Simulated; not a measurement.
**CH₈BCl₂NSi: a spread of methods and bases**

How do the results and run time of CH₈BCl₂NSi respond when the settings are drawn wide?

Program: an electronic-structure code, Gaussian basis. Level of theory: the settings change from run to run. These are calculated values, not measurements.

### Step 1. The molecule

An earlier PBE0-D4 in a triple-zeta def2 set relaxation fixed the geometry.

SMILES `C[B-](Cl)(Cl)[NH2+][SiH3]`, 14 atoms, charge 0, spin multiplicity 1.

Atoms are counted from 1 here; the program's logs count them from 0.

Bond lengths: C1–B2 1.585 Å, C1–H7 1.096 Å, C1–H8 1.095 Å, C1–H9 1.092 Å, B2–Cl3 1.866 Å, B2–Cl4 1.855 Å, B2–N5 1.625 Å, N5–Si6 1.829 Å, N5–H10 1.019 Å, N5–H11 1.018 Å, Si6–H12 1.475 Å, Si6–H13 1.486 Å, Si6–H14 1.468 Å. Angles: B2–C1–H7 112.1°, B2–C1–H8 111.9°, B2–C1–H9 110.1°, H7–C1–H8 108.3°, H7–C1–H9 107.0°, H8–C1–H9 107.0°, C1–B2–Cl3 113.0°, C1–B2–Cl4 113.4°, C1–B2–N5 110.5°, Cl3–B2–Cl4 111.7°, Cl3–B2–N5 103.4°, Cl4–B2–N5 104.0°, B2–N5–Si6 114.6°, B2–N5–H10 107.3°, B2–N5–H11 107.2°, Si6–N5–H10 109.5°, Si6–N5–H11 111.0°, H10–N5–H11 106.8° and more.

As a file:

```
C    -1.14848   -1.58135    0.85218
B    -0.67855   -0.09571    0.56017
Cl    0.24812    0.67048    1.98682
Cl   -2.04650    1.00364   -0.03957
N     0.40557   -0.07042   -0.64942
Si    1.33742    1.49568   -0.80495
H    -0.31723   -2.22272    1.16502
H    -1.62692   -2.03833   -0.02067
H    -1.88213   -1.59122    1.66076
H     1.05638   -0.83815   -0.48998
H    -0.09657   -0.28343   -1.50934
H     2.58841    1.32411   -0.04239
H     1.64752    1.57215   -2.25605
H     0.50025    2.62607   -0.38388
```

### Step 2. revPBE0/cc-pVTZ-DK

Set apart from the defaults: finite nuclei.

in.yaml

```yaml
crystal:
  periodic: [false, false, false]
  atoms:
    - {symbol: C, position_ang: [-1.148480, -1.581348, 0.852177]}
    - {symbol: B, position_ang: [-0.678554, -0.095713, 0.560174]}
    - {symbol: Cl, position_ang: [0.248122, 0.670481, 1.986821]}
    - {symbol: Cl, position_ang: [-2.046503, 1.003645, -0.039567]}
    - {symbol: N, position_ang: [0.405573, -0.070418, -0.649422]}
    - {symbol: Si, position_ang: [1.337415, 1.495685, -0.804946]}
    - {symbol: H, position_ang: [-0.317226, -2.222723, 1.165018]}
    - {symbol: H, position_ang: [-1.626917, -2.038331, -0.020674]}
    - {symbol: H, position_ang: [-1.882130, -1.591223, 1.660759]}
    - {symbol: H, position_ang: [1.056384, -0.838148, -0.489984]}
    - {symbol: H, position_ang: [-0.096567, -0.283432, -1.509338]}
    - {symbol: H, position_ang: [2.588409, 1.324106, -0.042389]}
    - {symbol: H, position_ang: [1.647521, 1.572150, -2.256054]}
    - {symbol: H, position_ang: [0.500252, 2.626066, -0.383875]}
basis:
  gaussian: {orbitals: cc-pVTZ-DK, nuclear_model: gaussian}
hamiltonian: {xc: {name: revPBE0}}
output: {forces: true}
```

On the command line:

```
$ dft run in.yaml --threads 4 --pin off --events-out ev --progress --plain --max-ram 11315MiB
```

The log of the run, cut to the lines that bear on the results:

```text
Functional definition: revPBE0
  name "revPBE0"
  cite "Zhang & Yang, Phys. Rev. Lett. 80, 890 (1998) doi:10.1103/PhysRevLett.80.890"
  cite "Adamo & Barone, J. Chem. Phys. 110, 6158 (1999) doi:10.1063/1.478522"
  cite "Perdew, Burke & Ernzerhof, Phys. Rev. Lett. 77, 3865 (1996) doi:10.1103/PhysRevLett.77.3865"
[...]
1942 factors; their error is unknown
[...]
mean field -36351.32249452 eV, -1335.8864618623 hartree, gradient 5.5e-5 eV, S^2 0.000000; 0 other end points of the search recorded, 0 dependent functions left out
[...]
reference -36351.32253969 eV, -1335.8864635221 hartree; 37, 37 occupied and 267, 267 virtual orbitals, 1942 factors
Total energy: -36351.32253969 eV, -1335.8864635221 hartree
Relativity: scalar
Atom 0 at    -1.148480    -1.581348     0.852177 Å, force    -0.059831    -0.153268     0.039018 eV/Å
Atom 1 at    -0.678554    -0.095713     0.560174 Å, force    -0.009719    -0.035740     0.005738 eV/Å
Atom 2 at     0.248122     0.670481     1.986821 Å, force     0.075847     0.067617     0.202294 eV/Å
Atom 3 at    -2.046503     1.003645    -0.039567 Å, force    -0.192614     0.115001    -0.055441 eV/Å
Atom 4 at     0.405573    -0.070418    -0.649422 Å, force    -0.002357    -0.205229    -0.105692 eV/Å
Atom 5 at     1.337415     1.495685    -0.804946 Å, force     0.121340     0.162947    -0.051177 eV/Å
Atom 6 at    -0.317226    -2.222723     1.165018 Å, force    -0.009562    -0.014761    -0.000865 eV/Å
Atom 7 at    -1.626917    -2.038331    -0.020674 Å, force    -0.001942    -0.015821     0.008043 eV/Å
Atom 8 at    -1.882130    -1.591223     1.660759 Å, force    -0.000096    -0.013974    -0.001726 eV/Å
Atom 9 at     1.056384    -0.838148    -0.489984 Å, force    -0.033022     0.031651    -0.034111 eV/Å
Atom 10 at    -0.096567    -0.283432    -1.509338 Å, force     0.043222    -0.005426     0.035445 eV/Å
Atom 11 at     2.588409     1.324106    -0.042389 Å, force     0.059661     0.002259     0.022288 eV/Å
Atom 12 at     1.647521     1.572150    -2.256054 Å, force     0.019777     0.010627    -0.067983 eV/Å
Atom 13 at     0.500252     2.626066    -0.383875 Å, force    -0.010704     0.054118     0.004168 eV/Å
Dipole moment:     0.710346    -0.323084    -0.784104 e Å
```

Run time: 9 s. Hardware: 4 threads of AMD EPYC 7R32, shared host; peak memory 1.3 GiB.

Largest force 0.231 eV/Å, dipole 5.31 D.

### Step 3. r2SCAN0/def2-SVP

Options: density fitting with cc-pVTZ-jkfit.

Edit in.yaml of step 2 so:

```diff
@@ -18,4 +18,4 @@
 basis:
-  gaussian: {orbitals: cc-pVTZ-DK, nuclear_model: gaussian}
-hamiltonian: {xc: {name: revPBE0}}
+  gaussian: {orbitals: def2-SVP, fitting: {mean_field: cc-pVTZ-jkfit}}
+hamiltonian: {xc: {name: r2SCAN0}}
 output: {forces: true}
```

Launched as before.

The log of the run, cut to the lines that bear on the results:

```text
Functional definition: r2SCAN0
  name "r2SCAN0"
  cite "Bursch, Neugebauer, Ehlert & Grimme, J. Chem. Phys. 156, 134105 (2022) doi:10.1063/5.0086040"
  cite "Furness, Kaplan, Ning, Perdew & Sun, J. Phys. Chem. Lett. 11, 8208 (2020) doi:10.1021/acs.jpclett.0c02405"
  cite "Furness, Kaplan, Ning, Perdew & Sun, J. Phys. Chem. Lett. 11, 9248 (2020) doi:10.1021/acs.jpclett.0c03077"
  parent r2scan
[...]
840 factors; integrals over basis functions are off by at most 1.1e-1 eV
[...]
mean field -36243.09473601 eV, -1331.9091650963 hartree, gradient 4.5e-5 eV, S^2 0.000000; 0 other end points of the search recorded, 0 dependent functions left out
[...]
reference -36243.09474436 eV, -1331.9091654034 hartree; 37, 37 occupied and 99, 99 virtual orbitals, 840 factors
Total energy: -36243.09474436 eV, -1331.9091654034 hartree
[...]
Atom 4 at     0.405573    -0.070418    -0.649422 Å, force    -0.045944    -0.031121     0.066172 eV/Å
Atom 5 at     1.337415     1.495685    -0.804946 Å, force     0.102466     0.193001    -0.010684 eV/Å
Atom 6 at    -0.317226    -2.222723     1.165018 Å, force     0.090241    -0.075293     0.041669 eV/Å
Atom 7 at    -1.626917    -2.038331    -0.020674 Å, force    -0.061453    -0.052718    -0.093978 eV/Å
Atom 8 at    -1.882130    -1.591223     1.660759 Å, force    -0.091721     0.015956     0.102210 eV/Å
Atom 9 at     1.056384    -0.838148    -0.489984 Å, force     0.019089    -0.080751    -0.018619 eV/Å
Atom 10 at    -0.096567    -0.283432    -1.509338 Å, force    -0.044054    -0.066425    -0.053475 eV/Å
Atom 11 at     2.588409     1.324106    -0.042389 Å, force     0.014123     0.005520    -0.011753 eV/Å
Atom 12 at     1.647521     1.572150    -2.256054 Å, force    -0.001227    -0.005636    -0.004803 eV/Å
Atom 13 at     0.500252     2.626066    -0.383875 Å, force    -0.003281     0.008704    -0.003691 eV/Å
Dipole moment:     0.734801    -0.330567    -0.823656 e Å
```

Wall time 3.1 s (4 threads of AMD EPYC 7R32, shared host); peak memory 0.57 GiB.

Largest force 0.219 eV/Å, dipole 5.53 D.

### Step 4. PBE-QIDH/def2-SVP

Edit in.yaml of step 3 so:

```diff
@@ -18,4 +18,4 @@
 basis:
-  gaussian: {orbitals: def2-SVP, fitting: {mean_field: cc-pVTZ-jkfit}}
-hamiltonian: {xc: {name: r2SCAN0}}
+  gaussian: {orbitals: def2-SVP}
+hamiltonian: {xc: {name: PBE-QIDH}}
 output: {forces: true}
```

Same command.

The log of the run, cut to the lines that bear on the results:

```text
Functional definition: PBE-QIDH
  name "PBE-QIDH"
  cite "Brémond, Sancho-García, Pérez-Jiménez & Adamo, J. Chem. Phys. 141, 031101 (2014) doi:10.1063/1.4890314"
  cite "Perdew, Burke & Ernzerhof, Phys. Rev. Lett. 77, 3865 (1996) doi:10.1103/PhysRevLett.77.3865"
[...]
1331 factors; integrals over basis functions are off by at most 1.1e-3 eV
[...]
mean field -36214.73831461 eV, -1330.8670858305 hartree, gradient 1.4e-6 eV, S^2 0.000000; 0 other end points of the search recorded, 0 dependent functions left out
18 core orbitals not correlated: weight in the atoms' cores, before any rotation towards them, 1.000 or more for the frozen orbitals, at most 0.000 for the correlated occupied ones
reference -36214.73832631 eV, -1330.8670862605 hartree; 19, 19 occupied and 99, 99 virtual orbitals, 1331 factors
second order -24.40347533 eV of doubles, -0.00000000 eV of singles
[...]
Atom 4 at     0.405573    -0.070418    -0.649422 Å, force    -0.096294    -0.050006     0.115596 eV/Å
Atom 5 at     1.337415     1.495685    -0.804946 Å, force     0.125434     0.223919    -0.029735 eV/Å
Atom 6 at    -0.317226    -2.222723     1.165018 Å, force     0.084565    -0.059645     0.032820 eV/Å
Atom 7 at    -1.626917    -2.038331    -0.020674 Å, force    -0.048499    -0.038933    -0.087189 eV/Å
Atom 8 at    -1.882130    -1.591223     1.660759 Å, force    -0.083069     0.026686     0.095289 eV/Å
Atom 9 at     1.056384    -0.838148    -0.489984 Å, force     0.016218    -0.074915    -0.014994 eV/Å
Atom 10 at    -0.096567    -0.283432    -1.509338 Å, force    -0.045017    -0.060491    -0.048224 eV/Å
Atom 11 at     2.588409     1.324106    -0.042389 Å, force    -0.040210     0.014234    -0.041832 eV/Å
Atom 12 at     1.647521     1.572150    -2.256054 Å, force    -0.013848    -0.001630     0.065191 eV/Å
Atom 13 at     0.500252     2.626066    -0.383875 Å, force     0.033560    -0.036071    -0.019027 eV/Å
Dipole moment:     0.746515    -0.310720    -0.832355 e Å
```

Wall time 7 s (4 threads of AMD EPYC 7R32, shared host); peak memory 0.57 GiB.

Largest force 0.258 eV/Å, dipole 5.57 D.

### Step 5. r2SCANh/def2-mTZVPP

This run has multiplicity 3, atoms shaken by 0.03 Å, finite nuclei, high accuracy, the search for lower states set to light.

in.yaml

```yaml
crystal:
  periodic: [false, false, false]
  atoms:
    - {symbol: C, position_ang: [-1.148163, -1.595630, 0.852110]}
    - {symbol: B, position_ang: [-0.665720, -0.095025, 0.519557]}
    - {symbol: Cl, position_ang: [0.232095, 0.690719, 1.936328]}
    - {symbol: Cl, position_ang: [-2.005097, 1.044345, -0.077357]}
    - {symbol: N, position_ang: [0.443169, -0.074246, -0.666455]}
    - {symbol: Si, position_ang: [1.333978, 1.534637, -0.836367]}
    - {symbol: H, position_ang: [-0.358974, -2.237958, 1.170981]}
    - {symbol: H, position_ang: [-1.590638, -2.045956, -0.054835]}
    - {symbol: H, position_ang: [-1.878506, -1.604861, 1.637854]}
    - {symbol: H, position_ang: [1.058576, -0.859332, -0.515865]}
    - {symbol: H, position_ang: [-0.069643, -0.264048, -1.500408]}
    - {symbol: H, position_ang: [2.609870, 1.321337, -0.062916]}
    - {symbol: H, position_ang: [1.671591, 1.654010, -2.235496]}
    - {symbol: H, position_ang: [0.499704, 2.603143, -0.410473]}
basis:
  gaussian: {orbitals: def2-mTZVPP, nuclear_model: gaussian}
magnetization: {spin_polarized: true, initial_magnetization: 2}
hamiltonian: {xc: {name: r2SCANh}}
accuracy: high
scf: {lower_state_search: light}
```

Launched as before.

The log of the run, cut to the lines that bear on the results:

```text
Functional definition: r2SCANh
  name "r2SCANh"
  cite "Bursch, Neugebauer, Ehlert & Grimme, J. Chem. Phys. 156, 134105 (2022) doi:10.1063/5.0086040"
  cite "Furness, Kaplan, Ning, Perdew & Sun, J. Phys. Chem. Lett. 11, 8208 (2020) doi:10.1021/acs.jpclett.0c02405"
  cite "Furness, Kaplan, Ning, Perdew & Sun, J. Phys. Chem. Lett. 11, 9248 (2020) doi:10.1021/acs.jpclett.0c03077"
  parent r2scan
[...]
3860 factors; integrals over basis functions are off by at most 1.7e-8 eV
[...]
mean field -36251.06099731 eV, -1332.2019197996 hartree, gradient 9.1e-8 eV, S^2 2.006114; 10 other end points of the search recorded, 0 dependent functions left out
reference -36251.06100074 eV, -1332.2019199254 hartree; 38, 36 occupied and 145, 147 virtual orbitals, 3860 factors
Total energy: -36251.06100074 eV, -1332.2019199254 hartree
```

It took 64 s on 4 threads of AMD EPYC 7R32, shared host; peak memory 1.8 GiB.

⟨S²⟩ 2.006.

(Continued in part 2 of 2.)
